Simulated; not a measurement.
# CsBe3Ag: a trial structure relaxed, part 3 of 3

Aim: relax a trial structure of CsBe3Ag and see where it ends.

DFT PBE, scalar-relativistic, plane waves, PAW.

### Step 5. Changed: mp_grid.grid [12, 12, 12]

input.yaml

```yaml
crystal:
  lattice:
    - [6.5526564183, 0.0, 0.0]
    - [0.0, 6.5526564183, 0.0]
    - [0.0, 0.0, 6.5526564183]
  atoms:
    - { symbol: Cs, position: [0.5, 0.5, 0.5] }
    - { symbol: Be, position: [0.0, 0.5, 0.5] }
    - { symbol: Be, position: [0.5, 0.0, 0.5] }
    - { symbol: Be, position: [0.5, 0.5, 0.0] }
    - { symbol: Ag, position: [0.0, 0.0, 0.0] }
basis:
  ecutwfc: 420
kpoints:
  mp_grid: { grid: [12, 12, 12] }
hamiltonian:
  xc: pbe
scf:
  occupations: { method: gaussian, width: 0.1 }
output:
  forces: true
  eigenvalues: true
  stress: true
```

The run is started by

```console
$ dft run input.yaml --threads 1 --pin off --max-ram 2560MiB --backend cpu --events-out ev --progress --plain --runs-dir out
```

The log of the run (excerpt; [...] marks lines left out):

```text
Warning: RAYON_NUM_THREADS=1 ignored (pool sized by the plan → 1); use --threads N
[...]
Pseudopotentials: kind: paw
Pseudopotential: Cs, paw, valence charge 9, recommended cutoff 420 eV (normal), Cs.paw
Pseudopotential: Be, paw, valence charge 2, recommended cutoff 420 eV (normal), Be.paw
Pseudopotential: Ag, paw, valence charge 19, recommended cutoff 420 eV (normal), Ag.paw
Functional definition: PBE
[...]
Crystal: 5 atoms, lattice volume = 281.353 Å³
[...]
  atom   2  Be     0.00000000     0.00000000     0.00000000
  atom   3  Be     0.00000000    -0.00000000     0.00000000
  atom   4  Be     0.00000000    -0.00000000     0.00000000
  atom   5  Ag    -0.00000000     0.00000000    -0.00000000
[...]
--- Stress (GPa, compression-positive) ---
        0.027466       0.000000       0.000000
       -0.000000       0.027466       0.000000
        0.000000       0.000000       0.027466
  P = ⅓ Tr σ = 0.0275 GPa (0.275 kbar)
--- Band table (eV; the first three rows and the last of 84) ---
[... band rows left out ...]
[...]
```

Wall time 17 s (1 thread of Intel Xeon 6975P-C (Granite Rapids), shared host); peak memory 0.78 GiB.

| run | ending | energy change | pressure (GPa) | gap (eV) | force (eV/Å) | cycles | time |
| --- | --- | --- | --- | --- | --- | --- | --- |
| step 4 | converged | 0 | 0.0 | 0.00 | 0.00 | - | 56 s |
| variant | converged | 0.0 meV/atom | 0.0 | 0.00 | 0.00 | 9 | 17 s |

Changing the k-point mesh hardly moves the energy: 0.0 meV/atom.

### Step 6. Second relaxation, mesh chosen anew

input.yaml

```yaml
crystal:
  lattice:
    - [6.5526564183, 0.0, 0.0]
    - [0.0, 6.5526564183, 0.0]
    - [0.0, 0.0, 6.5526564183]
  atoms:
    - { symbol: Cs, position: [0.5, 0.5, 0.5] }
    - { symbol: Be, position: [0.0, 0.5, 0.5] }
    - { symbol: Be, position: [0.5, 0.0, 0.5] }
    - { symbol: Be, position: [0.5, 0.5, 0.0] }
    - { symbol: Ag, position: [0.0, 0.0, 0.0] }
basis:
  ecutwfc: 420
kpoints:
  mp_grid: { grid: [6, 6, 6] }
hamiltonian:
  xc: pbe
scf:
  occupations: { method: gaussian, width: 0.1 }
output:
  forces: true
  stress: true
  eigenvalues: true
  write_density: true
  write_potential: true
  elf: true
  volumetric_format: npy
relax:
  adjacent_minimum: "off"
  f_tol: 0.01
  max_steps: 80
  cell: { stress_tol: 0.05 }
```

The run is started by

```console
$ dft run input.yaml --threads 1 --pin off --max-ram 2560MiB --backend cpu --events-out ev --progress --plain --runs-dir out
```

The log of the run (excerpt; [...] marks lines left out):

```text
Warning: RAYON_NUM_THREADS=1 ignored (pool sized by the plan → 1); use --threads N
[...]
Pseudopotentials: kind: paw
Pseudopotential: Cs, paw, valence charge 9, recommended cutoff 420 eV (normal), Cs.paw
Pseudopotential: Be, paw, valence charge 2, recommended cutoff 420 eV (normal), Be.paw
Pseudopotential: Ag, paw, valence charge 19, recommended cutoff 420 eV (normal), Ag.paw
Functional definition: PBE
[...]
Crystal: 5 atoms, lattice volume = 281.353 Å³
[...]
  cell:  # Å, volume = 281.3534 Å³
    - [6.5526564183, 0.0, 0.0]
    - [0.0, 6.5526564183, 0.0]
    - [0.0, 0.0, 6.5526564183]
  atoms:
    - { symbol: Cs, position: [0.49999999999999994, 0.49999999999999994, 0.49999999999999994] }
    - { symbol: Be, position: [0.0, 0.49999999999999994, 0.49999999999999994] }
    - { symbol: Be, position: [0.49999999999999994, 0.0, 0.49999999999999994] }
    - { symbol: Be, position: [0.49999999999999994, 0.49999999999999994, 0.0] }
    - { symbol: Ag, position: [0.0, 0.0, 0.0] }
```

It took 10 s on 1 thread of Intel Xeon 6975P-C (Granite Rapids), shared host; peak memory 0.57 GiB.

Relaxation path:

```
step  energy from step 1 (eV/cell)  largest force component (eV/Å)  pressure (GPa)  volume (Å³)
   1                        0.0000                          0.0000            0.03       281.35
   2                        0.0000                          0.0000            0.03       281.35
```

Step 1 is the start. Step 2 repeats the geometry before it on a plane-wave basis chosen anew for that cell, so its energy need not be comparable with the rows above.

|  | before | after | change |
| --- | --- | --- | --- |
| a (Å) | 6.553 | 6.553 | 0.0 % |
| b (Å) | 6.553 | 6.553 | 0.0 % |
| c (Å) | 6.553 | 6.553 | 0.0 % |
| volume (Å³/atom) | 56.27 | 56.27 | 0.0 % |
| shortest distance (Å) | 3.276 | 3.276 | 0.0 % |
| space group (0.01 Å) | Pm-3m | Pm-3m | same |

The run keeps the 48 symmetry operations of the start, so it could not have lowered the symmetry.

Density in a lattice plane of the grid's cell (edges 6.55 and 6.55 Å, at 0.500 of the third edge), which holds Cs and Be.

Ten even steps from '0' (0.00 e/Å³) to '9' (1.11 e/Å³):
```
000000000111011100000000
000000000111111100000000
000000000001110000000000
000000000000000000000000
000000000000000000000000
000000000012221000000000
110000001246664210000001
111100012589998521000111
011110014896469841001111
001110024983038942001110
011110014896469841001111
111100012589998521000111
110000001246664210000001
000000000012221000000000
000000000000000000000000
000000000000000000000000
000000000001110000000000
000000000111111100000000
000000000111011100000000
000000000110001100000000
```
Columns run along the first of these edges and rows up along the second, over one cell in 24 and 20 even steps from the bottom left corner. Atoms in the plane (fractional): Cs at (0.50, 0.50), Be at (0.00, 0.50), Be at (0.50, 0.00).

ELF in the same plane.

Ten even steps from '0' (0.00) to '9' (0.99):
```
000003799995359999730000
000001589999999998510000
000000257899999875200000
321000012334443321000012
776310000011211000001367
999741001345654310014799
999961014788888741016999
999972137888788873127999
259983148873137884138995
018983258860006885238981
259983148873137884138995
999972137888788873127999
999961014788888741016999
999741001345654310014799
776310000011211000001367
321000012334443321000012
000000257899999875200000
000001589999999998510000
000003799995359999730000
000013799981018999731000
```
Columns run along the first of these edges and rows up along the second, over one cell in 24 and 20 even steps from the bottom left corner. Atoms in the plane (fractional): Cs at (0.50, 0.50), Be at (0.00, 0.50), Be at (0.50, 0.00).

Both are smooth fields of the valence electrons: close to the nuclei they are not physical.

The highest ELF values outside the cores: 1.00 in the shell around Be, 0.9 Å from Be.

### Step 7. What came out

This closing draws on all 3 parts. Changes of volume or cell count from the first structure of part 1.

| quantity | value |
| --- | --- |
| symmetry at the end (tolerance 0.05 Å) | space group Pm-3m (No. 221) |
| conventional cell | a = 6.553 Å, b = 6.553 Å, c = 6.553 Å, α = 90.00°, β = 90.00°, γ = 90.00° |
| volume | 56.27 Å³/atom |
| energy over the elements | +2.42 eV/atom |
| gap on the mesh | none (metal) |

**Reading.** The space group Pm-3m (No. 221) is kept, and the volume per atom grows by 245.5 % from the first guess. With a positive formation energy it can't be a ground state. No finished test with a distortion of lower symmetry is shown, so the end may be a saddle point.
